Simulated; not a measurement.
# Se: stress in a strained cell, part 2 of 2

Aim: deform Se (zz strain of -2 %) and compute stress, forces and field gradients with LAPW, PAW and all-electron datasets made for the crystal.

DFT PBE; a database cell (COD). «Crystal datasets» are all-electron PAW datasets made for this crystal. The steps go on from the part before.

## 5. All-electron PAW on datasets made for the crystal

input.yaml reads:

```yaml
crystal:
  lattice:
    - [4.3551696776, 0.0, 0.0]
    - [-2.1775848388, 3.7716875786, 0.0]
    - [0.0, 0.0, 4.850461]
  atoms:
    - { symbol: Se, position: [0.217, 0.0, 0.1666666667] }
    - { symbol: Se, position: [0.0, 0.217, 0.8333333333] }
    - { symbol: Se, position: [0.783, 0.783, 0.5] }
kpoints:
  mp_grid: { grid: [8, 8, 6] }
scf:
  occupations: { method: fermi_dirac, width: 0.03 }
hamiltonian:
  xc: pbe
  pseudopotentials: { kind: all_electron, datasets: crystal }
output:
  forces: true
  stress: true
  eigenvalues: true
  efg: { contact_densities: true }
```

The run is started by

```bash
> dft run input.yaml --threads 1 --pin off --max-ram 4096MiB --backend cpu --events-out ev --progress --plain --runs-dir out
```

Standard output:

```text
hamiltonian.pseudopotentials.datasets: crystal makes datasets for this crystal and solves the spheres of its atoms anew in each pass: cutoff 200.0 eV, the density's 1000.0 eV; for an error of 0.50 meV an atom under PBE, 1.5 meV for the cell; an energy difference from a run of another recipe may be off by several times the error for the cell, under r2SCAN by more, where some 0.1 meV an atom stays at smaller errors; Se in spheres of 1.148 Å, 6 of its electrons in bands, 10 on its site; only band paths and densities of states list, in semicore columns, the levels of the semicore shells that are solved separately: 3d of Se
Engine: dft
Pseudopotentials: kind: all_electron
Pseudopotential: Se, paw, valence charge 16, recommended cutoff 200 eV (normal), Koelling and Harmon's equation, gaussian nucleus
Functional definition: PBE
  parameter kappa = 0.804
  parameter beta = 0.06672455060314922
  exchange = pbe_x(kappa = kappa, mu = beta*pi^2/3)
  correlation = pbe_c(beta = beta)
Crystal: 3 atoms, lattice volume = 79.675 Å³
Basis set: ecut = 200 eV, 515 PW (Γ), exchange–correlation on 48×48×54 points (8 copies of the dense FFT grid, shifted against one another)
Bands: 13, of which v1, the nominal top of the filled ones, is band 9 counted from 1 (8 counted from 0)
Symmetry: 6 space group operations
Space group: P3221 (ITA 154), of the structure as read, at distance tolerance 4.3e-5 Å
k-points: 50 of 384 (time reversal used)
Non-local potential: Se, projectors of the file, l = 0: 1, l = 1: 1
PAW form: soft (Blöchl's): semilocal exchange-correlation on the pseudo side does not see the compensation charge
PAW one-centre angular grid: Se, 110 points (default); XC on its mesh's 1843 points in the sphere
Initial density: superposition of atomic densities (neutral atoms: chi_scale 0, normalization atom)
Initial wavefunctions: pseudopotential atomic-orbital guess
Functional: x = pbe(κ = 0.804, μ = 0.2195149727645171), c = pbe(β = 0.06672455060314922)
iter 1 solved again at ethr=2.09e-3 eV; its pass at ethr=1.00e-1 eV (dr2=3.75e-1 eV) is discarded
SCF iter   1: F=—  HF=-198376.840709 eV  |F-HF|=—  |Δ(HF+E_count)|=         —  Δρ=2.81e-2  dr2=3.93e-1  ethr=2.09e-3  ⟨swp⟩=4.5  Hψ=4089  notcnv=0
preconditioner: auto → Resta (q_TF=auto, 2.129 Å⁻¹)  ε∞=4.1  [insulator: Δε(μ)=1.369 eV  Ē_g=10.062 eV  σ=0.030 eV  W_gap=1.00  n_scr=20 (ndim 8)  ℏωp=17.6 eV  f_vac=0.000  D(μ)=0.00/eV (n_scr^D=0)  ε∞_Penn≈4.1]
SCF iter   2: F=—  HF=-198376.791504 eV  |F-HF|=—  |Δ(HF+E_count)|=   4.92e-2  Δρ=1.50e-2  dr2=1.16e-1  ethr=2.09e-3  ⟨swp⟩=2.1  Hψ=1303  notcnv=0  defer=1
iter 3 solved again at ethr=1.09e-5 eV; its pass at ethr=6.47e-4 eV (dr2=1.97e-3 eV) is discarded
SCF iter   3: F=—  HF=-198376.781776 eV  |F-HF|=—  |Δ(HF+E_count)|=   9.73e-3  Δρ=1.67e-3  dr2=1.96e-3  ethr=1.09e-5  ⟨swp⟩=3.5  Hψ=3419  notcnv=0  defer=17
SCF iter   4: F=—  HF=-198376.782705 eV  |F-HF|=—  |Δ(HF+E_count)|=   9.30e-4  Δρ=7.36e-4  dr2=4.30e-4  ethr=1.09e-5  ⟨swp⟩=2.1  Hψ=1143  notcnv=0  defer=4
SCF iter   5: F=—  HF=-198376.783138 eV  |F-HF|=—  |Δ(HF+E_count)|=   4.33e-4  Δρ=1.06e-4  dr2=1.15e-5  ethr=2.39e-6  ⟨swp⟩=3.1  Hψ=1384  notcnv=0  defer=5
SCF iter   6: F=—  HF=-198376.783158 eV  |F-HF|=—  |Δ(HF+E_count)|=   2.03e-5  Δρ=4.25e-5  dr2=1.78e-6  ethr=6.37e-8  ⟨swp⟩=3.1  Hψ=1397  notcnv=0  defer=3
SCF iter   7: F=-198376.783163 eV  HF=-198376.783163 eV  |F-HF|=1.42e-7  |Δ(HF+E_count)|=   4.32e-6  Δρ=8.50e-6  dr2=7.71e-8  ethr=9.88e-9  ⟨swp⟩=3.1  Hψ=1442  notcnv=0  defer=3
SCF 1 converged in 7 iterations: F = -198376.783149 eV  dr2 = 7.71e-8
  Residual-converged pass: ⟨swp⟩=4.0  Hψ=1744  notcnv=0  max |occ|·‖R‖ = 6.4e-6 eV (tolerance 6.5e-6 eV)  dr2=7.77e-8  dr2_onsite=4.09e-8  max |Δocc| = 3.9e-14
SCF converged after 7 iterations
Free energy (F): -198376.783149 eV
Harris-Foulkes:  -198376.783149 eV  (|F-HF|=1.42e-7)
Internal energy: -198376.783149 eV  (E = F + TS)
E sigma→0 (E₀):  -198376.783149 eV
Past the cutoff: the bands carry plane waves up to 1.75 times it, of which those up to 1.5 times it add -0.000344 eV an atom, each by itself; the spheres take 0.000133 eV an atom off the energy for waves past 1.75 times it
By the cutoff:   a pressure is off by up to 0.005 GPa (1.2 times the spheres' own share and the shells' term, over an atom's volume, and 0.004 GPa: a bound that held against runs at twice the plane waves)
Past the cutoffs: a stress includes 0.0018 GPa for waves and charges beyond them, in addition to the slope of what the spheres take
In the spheres:  the bands' charges fall short by 1.7e-7 e at most (sound up to 1e-3), those of shells solved beside the bands by 4.9e-8 e (sound up to 5e-4)
Fermi energy:    8.500083 eV
--- Per-component energies (eV) ---
  The terms above E_closure are by the made datasets' own strengths, without shells solved beside the bands.
--- Forces (eV/Å), atoms counted from 1 ---
  atom   1  Se     1.46502940    -0.00000000     0.00000000
  atom   2  Se    -0.73251470     1.26875268    -0.00000000
  atom   3  Se    -0.73251470    -1.26875268     0.00000000
  max |Σ_I F_I| component: 4.44e-16 eV/Å
--- Stress (GPa, compression-positive) ---
        6.076856      -0.000000      -0.000000
        0.000000       6.076856      -0.000000
       -0.000000      -0.000000      10.535928
  P = ⅓ Tr σ = 7.5632 GPa (75.632 kbar)
  It holds what live shells' own plane waves past their cutoff add
--- PAW observables at the nuclei: V_zz in 10²¹ V/m², potentials from the cell's mean, atoms counted from 1 ---
  atom   1  Se V_zz =   -51.230485   η = 0.3929   by run symmetry: allowed
            electrostatic potential = -4708.034488 V   contact ρ = 262972.221779 e/Å³
  atom   2  Se V_zz =   -51.230485   η = 0.3929   by run symmetry: allowed
            electrostatic potential = -4708.034488 V   contact ρ = 262972.221781 e/Å³
  atom   3  Se V_zz =   -51.230485   η = 0.3929   by run symmetry: allowed
            electrostatic potential = -4708.034488 V   contact ρ = 262972.221781 e/Å³
--- Band table (eV; the first three rows and the last of 50) ---
  k-point 0: bands = ["-8.5345", "-4.0396", "-4.0396", "3.7328", "3.7328", "3.8660", "5.5149", "5.5149", "7.3900", "10.0020", "10.0020"]
  k-point 1: bands = ["-8.3921", "-5.2526", "-2.8456", "3.3092", "3.9368", "3.9565", "5.6039", "5.7906", "7.1461", "9.7200", "9.7483"]
  k-point 2: bands = ["-7.9697", "-6.3602", "-1.8715", "2.7748", "4.0970", "4.1147", "5.8455", "6.3247", "6.6141", "9.2956", "9.3636"]
  k-point 49: bands = ["-6.9320", "-6.8865", "-2.6182", "1.6722", "2.7007", "2.7618", "6.6745", "7.1851", "7.7517", "9.1513", "10.7559"]
```

Run time: 10 s. Hardware: 1 thread of Arm Neoverse V1, shared host; peak memory 0.43 GiB.

Read from it: pressure 7.56 GPa; gap on the k mesh 1.28 eV; largest force 1.465 eV/Å; Vzz Se1 -51.2 (η = 0.39) (10²¹ V/m²).

## 6. Stress and forces compared

Stress (GPa, compression positive):

| method | xx | yy | zz | yz | xz | xy |
| --- | --- | --- | --- | --- | --- | --- |
| LAPW | 6.08 | 6.08 | 10.54 | 0.00 | 0.00 | 0.00 |
| PAW | 6.09 | 6.09 | 10.56 | 0.00 | 0.00 | 0.00 |
| crystal datasets | 6.08 | 6.08 | 10.54 | 0.00 | 0.00 | 0.00 |

Forces (eV/Å):

```csv
atom,LAPW x,LAPW y,LAPW z,PAW x,PAW y,PAW z,crystal datasets x,crystal datasets y,crystal datasets z
Se1,1.465,0.000,0.000,1.472,0.000,0.000,1.465,0.000,0.000
Se2,-0.732,1.268,0.000,-0.736,1.274,0.000,-0.733,1.269,0.000
Se3,-0.732,-1.268,0.000,-0.736,-1.274,0.000,-0.733,-1.269,0.000
```

| method | pressure (GPa) | gap on the k mesh (eV) | largest force (eV/Å) | Vzz Se1 (10²¹ V/m²) | SCF cycles, all passes |
| --- | --- | --- | --- | --- | --- |
| LAPW | 7.56 | 1.28 | 1.465 | – | 9 |
| PAW | 7.58 | 1.27 | 1.472 | -50.89 | 6 |
| crystal datasets | 7.56 | 1.28 | 1.465 | -51.23 | 7 |

## 7. What came out

This closing draws on all 2 parts.

| quantity | value |
| --- | --- |
| pressure | LAPW 7.56, PAW 7.58, crystal datasets 7.56 GPa |
| largest shear or deviatoric stress (LAPW) | 2.97 GPa |

In words: The largest part of the stress beyond the pressure is 2.97 GPa in size, in the zz component; the atoms are carried along and not relaxed. No run of the undeformed cell stands beside it, so the pressure holds what the given cell had before the change. PAW: stress within 0.02 GPa of LAPW, forces within 7 meV/Å. Crystal datasets: stress within 0.01 GPa of LAPW, forces within 1 meV/Å.
